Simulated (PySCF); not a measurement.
**4-hydroxy-1-fluorobenzene: NMR shifts at several levels of theory**

Aim: compute the NMR shifts of 4-hydroxy-1-fluorobenzene (`Oc1ccc(F)cc1`) at several levels, and see how far they spread and what each costs.

Programs: PySCF 2.14.0, with density-fitted response routines of our own. Each step states its level of theory. These are calculated values for one molecule in the gas phase, unless marked as measured. Atoms are numbered from 0 throughout.

**Measured values to compare with.**

G. Saielli, R. Bini, A. Bagno, Computational 19F NMR. 2. Organic compounds, RSC Adv. 2014, ESI (exp. from Berger-Braun-Kalinowski 1994 and Everett 1995) reports: 19F shift of F5 against CFCl3 (phase not stated) -124.6 ppm.

The results are compared with them further down.

### Step 1. The starting structure

13 atoms, charge 0, multiplicity 1; geometry from: GFN2-xTB.

Bonds of the start (Å): O0–C1 1.36, C1–C2 1.39, C2–C3 1.38, C3–C4 1.38, C4–F5 1.35, C4–C6 1.38, C6–C7 1.38, C7–C1 1.39, O0–H8 0.96, C2–H9 1.08, C3–H10 1.08, C6–H11 1.08, C7–H12 1.08.

### Step 2. Geometry optimisation at PBE0-D3(BJ)/def2-SVP

The job: settings as JSON, then the geometry in Å.

```
{"job": {"xc": "PBE0", "basis": "def2-SVP", "d3": "d3bj", "grid": 1, "kind": "geom"}, "charge": 0, "multiplicity": 1}
O     -2.164738    -0.894799    -0.892751
C     -0.996199    -0.410127    -0.397930
C      0.080222    -0.095932    -1.220233
C      1.253660     0.395398    -0.677443
C      1.335050     0.566562     0.690834
F      2.480183     1.045770     1.226156
C      0.276410     0.260759     1.528090
C     -0.891973    -0.228331     0.979293
H     -2.109636    -0.976180    -1.852612
H     -0.000621    -0.236380    -2.289505
H      2.095740     0.643462    -1.303460
H      0.375017     0.407328     2.591818
H     -1.737503    -0.477044     1.600016
```

The log of the run:

```text
step   0  E = -405.97263142  max force = 0.017451
step   1  E = -405.97375664  max force = 0.002755
step   2  E = -405.97376716  max force = 0.001039
step   3  E = -405.97377577  max force = 0.000588
step   4  E = -405.97377725  max force = 0.000512
step   5  E = -405.97377831  max force = 0.000385
optimisation converged
```

Run time: 43 s. Hardware: 1 thread, shared host.

Step by step:

| step | energy from step 0 (eV) | largest force component (eV/Å) |
| --- | --- | --- |
| 0 | 0.0000 | 0.8974 |
| 1 | -0.0306 | 0.1417 |
| 2 | -0.0309 | 0.0534 |
| 3 | -0.0311 | 0.0302 |
| 4 | -0.0312 | 0.0263 |
| 5 | -0.0312 | 0.0198 |

Distances of close pairs at the start and the end, largest changes first:

| bond | before (Å) | after (Å) | change (Å) |
| --- | --- | --- | --- |
| C4–F5 | 1.352 | 1.335 | -0.017 |
| C7–H12 | 1.078 | 1.092 | +0.014 |
| C6–H11 | 1.078 | 1.092 | +0.013 |
| C3–H10 | 1.078 | 1.092 | +0.013 |
| C2–H9 | 1.081 | 1.094 | +0.013 |
| C2–C3 | 1.383 | 1.394 | +0.011 |
| C6–C7 | 1.380 | 1.390 | +0.010 |
| O0–C1 | 1.358 | 1.351 | -0.008 |

The final coordinates are the input of the step that follows.

| at the end point | value |
| --- | --- |
| point group (found at 0.08 Å tolerance) | Cs |
| rotational constants (GHz, main isotopes) | 5.653, 1.457, 1.159 |
| dipole moment (D) | 2.08 |

### Step 3. NMR shieldings: CAM-B3LYP/pcSseg-1

The job: settings as JSON, then the geometry in Å.

```
{"job": {"kind": "nmr", "xc": "CAM-B3LYP", "basis": "pcSseg-1", "pop": false}, "charge": 0, "multiplicity": 1}
O     -2.029579    -0.964851    -0.925073
C     -0.862615    -0.495676    -0.432220
C      0.230755    -0.181188    -1.244460
C      1.412192     0.302258    -0.684773
C      1.493052     0.468291     0.690312
F      2.622475     0.931009     1.231550
C      0.415812     0.159771     1.513866
C     -0.760937    -0.322267     0.952471
H     -1.964361    -1.037098    -1.882692
H      0.160568    -0.314128    -2.328541
H      2.272590     0.551907    -1.308576
H      0.510944     0.301004     2.592293
H     -1.620936    -0.572094     1.576654
```

Method: GIAO CAM-B3LYP/pcSseg-1 NMR shielding, non-relativistic, gas phase.

The log of the run:

```text
coarse grid: 11792 points
cycle   1  E = -406.3200325247  dE =  1.688e+00  |g| = 7.213e-01  |ddm| = 3.552e+00
cycle   2  E = -406.3018307159  dE =  1.820e-02  |g| = 8.462e-01  |ddm| = 1.242e+00
cycle   3  E = -406.4131948498  dE = -1.114e-01  |g| = 7.937e-02  |ddm| = 6.866e-01
cycle   4  E = -406.4142876115  dE = -1.093e-03  |g| = 3.342e-02  |ddm| = 7.949e-02
cycle   5  E = -406.4145393526  dE = -2.517e-04  |g| = 8.648e-03  |ddm| = 3.652e-02
cycle   6  E = -406.4145557313  dE = -1.638e-05  |g| = 2.581e-03  |ddm| = 9.385e-03
cycle   7  E = -406.4145573691  dE = -1.638e-06  |g| = 5.885e-04  |ddm| = 2.586e-03
final grid: 116920 points
cycle   8  E = -406.4922958170  dE = -2.706e-05  |g| = 4.144e-03  |ddm| = 2.058e-02
cycle   9  E = -406.4922954268  dE =  3.902e-07  |g| = 4.721e-03  |ddm| = 7.413e-03
cycle  10  E = -406.4922994609  dE = -4.034e-06  |g| = 5.111e-04  |ddm| = 3.875e-03
cycle  11  E = -406.4922995013  dE = -4.037e-08  |g| = 1.186e-04  |ddm| = 4.493e-04
cycle  12  E = -406.4922995043  dE = -3.062e-09  |g| = 2.777e-05  |ddm| = 1.376e-04
cycle  13  E = -406.4922995045  dE = -1.436e-10  |g| = 1.316e-05  |ddm| = 3.628e-05
converged SCF energy = -406.4922995045

GIAO shielding tensors (ppm)
atom      isotropic    diamagn.    paramagn.     s11        s22        s33       span
  0 O      222.234     387.995    -165.761    176.383    229.246    261.073     84.691
  1 C       19.849     254.541    -234.692    -75.375     13.045    121.877    197.253
  2 C       62.481     258.365    -195.884    -22.959     57.914    152.488    175.447
  3 C       57.979     256.465    -198.486    -31.698     43.097    162.537    194.235
  4 C       14.558     252.820    -238.262    -73.669     31.383     85.960    159.629
  5 F      311.071     476.670    -165.599    244.107    315.774    373.332    129.225
  6 C       56.112     256.090    -199.978    -34.536     40.022    162.849    197.385
  7 C       58.423     253.681    -195.258    -29.611     42.379    162.500    192.111
  8 H       27.667      31.816      -4.148     19.649     26.499     36.854     17.205
  9 H       24.903      31.808      -6.905     21.297     25.502     27.910      6.612
 10 H       24.358      29.503      -5.145     20.974     24.977     27.122      6.148
 11 H       24.232      29.371      -5.140     20.925     24.780     26.991      6.067
 12 H       24.344      30.127      -5.783     20.722     24.847     27.462      6.741
```

Wall time 22 s (1 thread, shared host).

Shifts follow as δ = σ(reference) − σ, with reference shieldings (ppm) from runs at the same level and on the same kind of geometry: 1H TMS 31.33, 13C TMS 182.4, 19F CFCl3 189.1, 17O H2O 338.6. The references are single molecules in the gas phase, so shifts against H2O, NH3, PH3, H3PO4 or CFCl3 are not on the usual liquid scales and can be off by tens of ppm. Atoms listed in one row are averaged.

| atoms | environment | σ (ppm) | δ (ppm) | measured |
| --- | --- | --- | --- | --- |
| C4 | aromatic carbon bearing fluorine | 14.6 | 167.9 | – |
| C1 | aromatic carbon bearing oxygen | 19.8 | 162.6 | – |
| C3, C6 | aromatic CH | 57.0 | 125.4 | – |
| C2, C7 | aromatic CH | 60.5 | 122.0 | – |
| H10, H11 | hydrogen on an aromatic CH | 24.29 | 7.03 | – |
| H9, H12 | hydrogen on an aromatic CH | 24.62 | 6.70 | – |
| H8 | hydrogen on a phenol-type oxygen | 27.67 | 3.66 | – |
| O0 | phenol-type oxygen | 222.2 | 116.3 | – |
| F5 | aryl fluorine | 311.1 | -122.0 | -124.6 |

Sources of the measured values: G. Saielli, R. Bini, A. Bagno, Computational 19F NMR. 2. Organic compounds, RSC Adv. 2014, ESI (exp. from Berger-Braun-Kalinowski 1994 and Everett 1995), against CFCl3.

Ring of atoms C1, C2, C3, C4, C6, C7: NICS(0) -11.0, NICS(1) -11.1, NICS(1)zz -26.4 ppm (means of both faces).

### Step 4. Shielding tensors: PBE/pcSseg-1

Same as in step 3 but for these lines:

```diff
@@ -1,2 +1,2 @@
-{"job": {"kind": "nmr", "xc": "CAM-B3LYP", "basis": "pcSseg-1", "pop": false}, "charge": 0, "multiplicity": 1}
+{"job": {"kind": "nmr", "xc": "PBE", "basis": "pcSseg-1", "pop": false}, "charge": 0, "multiplicity": 1}
 O     -2.029579    -0.964851    -0.925073
```

Level: GIAO PBE/pcSseg-1 NMR shielding, non-relativistic, gas phase.

The log of the run:

```text
coarse grid: 11792 points
cycle   1  E = -405.9983513956  dE =  1.239e+00  |g| = 8.018e-01  |ddm| = 3.650e+00
cycle   2  E = -405.7636238420  dE =  2.347e-01  |g| = 1.373e+00  |ddm| = 2.007e+00
cycle   3  E = -406.1017721103  dE = -3.381e-01  |g| = 2.841e-01  |ddm| = 1.472e+00
cycle   4  E = -406.1210199894  dE = -1.925e-02  |g| = 7.326e-02  |ddm| = 3.466e-01
cycle   5  E = -406.1217904971  dE = -7.705e-04  |g| = 4.710e-02  |ddm| = 9.992e-02
cycle   6  E = -406.1223692141  dE = -5.787e-04  |g| = 1.044e-02  |ddm| = 5.324e-02
cycle   7  E = -406.1223936864  dE = -2.447e-05  |g| = 5.048e-03  |ddm| = 1.350e-02
cycle   8  E = -406.1223998478  dE = -6.161e-06  |g| = 4.550e-04  |ddm| = 4.665e-03
final grid: 116920 points
cycle   9  E = -406.2071712413  dE = -1.766e-05  |g| = 1.608e-02  |ddm| = 4.749e-02
cycle  10  E = -406.2070084396  dE =  1.628e-04  |g| = 3.300e-02  |ddm| = 4.225e-02
cycle  11  E = -406.2072243988  dE = -2.160e-04  |g| = 3.531e-03  |ddm| = 3.054e-02
cycle  12  E = -406.2072270299  dE = -2.631e-06  |g| = 9.070e-04  |ddm| = 3.997e-03
cycle  13  E = -406.2072271873  dE = -1.575e-07  |g| = 4.446e-04  |ddm| = 1.341e-03
cycle  14  E = -406.2072272437  dE = -5.637e-08  |g| = 7.356e-05  |ddm| = 4.969e-04
cycle  15  E = -406.2072272449  dE = -1.169e-09  |g| = 3.008e-05  |ddm| = 8.284e-05
cycle  16  E = -406.2072272450  dE = -1.883e-10  |g| = 5.177e-06  |ddm| = 2.650e-05
converged SCF energy = -406.2072272450

GIAO shielding tensors (ppm)
atom      isotropic    diamagn.    paramagn.     s11        s22        s33       span
  0 O      201.681     387.203    -185.523    151.579    216.153    237.311     85.732
  1 C       24.510     254.785    -230.274    -56.306     13.706    116.132    172.438
  2 C       65.438     257.794    -192.356    -12.217     61.679    146.853    159.070
  3 C       62.314     255.727    -193.413    -19.458     48.102    158.298    177.755
  4 C       17.175     252.611    -235.436    -57.334     29.514     79.343    136.677
  5 F      280.016     476.255    -196.238    204.808    276.379    358.863    154.056
  6 C       60.760     255.287    -194.528    -22.014     45.336    158.957    180.972
  7 C       62.762     252.928    -190.166    -16.914     46.448    158.752    175.667
  8 H       27.571      31.949      -4.379     20.334     26.565     35.812     15.478
  9 H       24.938      31.873      -6.934     21.609     25.403     27.804      6.195
 10 H       24.470      29.692      -5.222     21.345     25.002     27.064      5.718
 11 H       24.339      29.561      -5.222     21.290     24.799     26.928      5.638
 12 H       24.445      30.248      -5.803     21.098     24.878     27.358      6.259
```

Wall time 26 s (1 thread, shared host).

This run: δ C4 162.9, C1 155.5, C3 118.5, C2 115.9, H10 6.79, H9 6.51 ppm (means over like atoms).

### Step 5. Shielding tensors: OPBE/pcSseg-1

Same as in step 4 but for these lines:

```diff
@@ -1,2 +1,2 @@
-{"job": {"kind": "nmr", "xc": "PBE", "basis": "pcSseg-1", "pop": false}, "charge": 0, "multiplicity": 1}
+{"job": {"kind": "nmr", "xc": "OPBE", "basis": "pcSseg-1", "pop": false}, "charge": 0, "multiplicity": 1}
 O     -2.029579    -0.964851    -0.925073
```

Method: GIAO OPBE/pcSseg-1 NMR shielding, non-relativistic, gas phase.

The log of the run:

```text
coarse grid: 11792 points
cycle   1  E = -406.3167404318  dE =  1.237e+00  |g| = 7.551e-01  |ddm| = 3.639e+00
cycle   2  E = -406.1421731225  dE =  1.746e-01  |g| = 1.227e+00  |ddm| = 1.802e+00
cycle   3  E = -406.4118542353  dE = -2.697e-01  |g| = 2.423e-01  |ddm| = 1.265e+00
cycle   4  E = -406.4262124426  dE = -1.436e-02  |g| = 6.833e-02  |ddm| = 3.066e-01
cycle   5  E = -406.4270062722  dE = -7.938e-04  |g| = 4.114e-02  |ddm| = 9.516e-02
cycle   6  E = -406.4274548847  dE = -4.486e-04  |g| = 8.242e-03  |ddm| = 4.580e-02
cycle   7  E = -406.4274696411  dE = -1.476e-05  |g| = 4.166e-03  |ddm| = 1.074e-02
cycle   8  E = -406.4274738905  dE = -4.249e-06  |g| = 3.947e-04  |ddm| = 3.992e-03
final grid: 116920 points
cycle   9  E = -406.4767316579  dE = -1.071e-04  |g| = 2.469e-02  |ddm| = 7.791e-02
cycle  10  E = -406.4764170472  dE =  3.146e-04  |g| = 4.752e-02  |ddm| = 5.999e-02
cycle  11  E = -406.4768302015  dE = -4.132e-04  |g| = 4.987e-03  |ddm| = 4.395e-02
cycle  12  E = -406.4768361159  dE = -5.914e-06  |g| = 1.282e-03  |ddm| = 5.662e-03
cycle  13  E = -406.4768364405  dE = -3.246e-07  |g| = 5.256e-04  |ddm| = 1.477e-03
cycle  14  E = -406.4768365186  dE = -7.804e-08  |g| = 1.358e-04  |ddm| = 6.648e-04
cycle  15  E = -406.4768365234  dE = -4.886e-09  |g| = 3.305e-05  |ddm| = 1.448e-04
cycle  16  E = -406.4768365237  dE = -2.469e-10  |g| = 9.967e-06  |ddm| = 3.838e-05
converged SCF energy = -406.4768365237

GIAO shielding tensors (ppm)
atom      isotropic    diamagn.    paramagn.     s11        s22        s33       span
  0 O      206.272     387.056    -180.784    156.647    223.142    239.028     82.381
  1 C       37.614     254.314    -216.701    -38.220     27.194    123.866    162.086
  2 C       74.909     256.279    -181.370      0.891     69.913    153.923    153.032
  3 C       72.215     254.224    -182.009     -5.507     57.589    164.562    170.069
  4 C       30.267     252.581    -222.314    -39.650     42.151     88.301    127.951
  5 F      283.068     476.456    -193.389    206.029    279.856    363.318    157.289
  6 C       70.833     253.821    -182.987     -7.760     55.067    165.193    172.952
  7 C       72.655     251.546    -178.891     -3.067     56.095    164.938    168.004
  8 H       27.513      31.922      -4.409     20.133     26.345     36.061     15.928
  9 H       24.905      31.957      -7.052     21.460     25.562     27.694      6.234
 10 H       24.426      29.876      -5.450     21.185     25.150     26.943      5.758
 11 H       24.300      29.755      -5.454     21.137     24.952     26.812      5.676
 12 H       24.410      30.391      -5.981     20.942     25.057     27.230      6.288
```

Run time: 26 s. Hardware: 1 thread, shared host.

In short: δ C4 154.9, C1 147.5, C3 113.6, C2 111.4, H10 6.87, H9 6.57 ppm (means over like atoms).

(Part 1 of 2 ends here.)
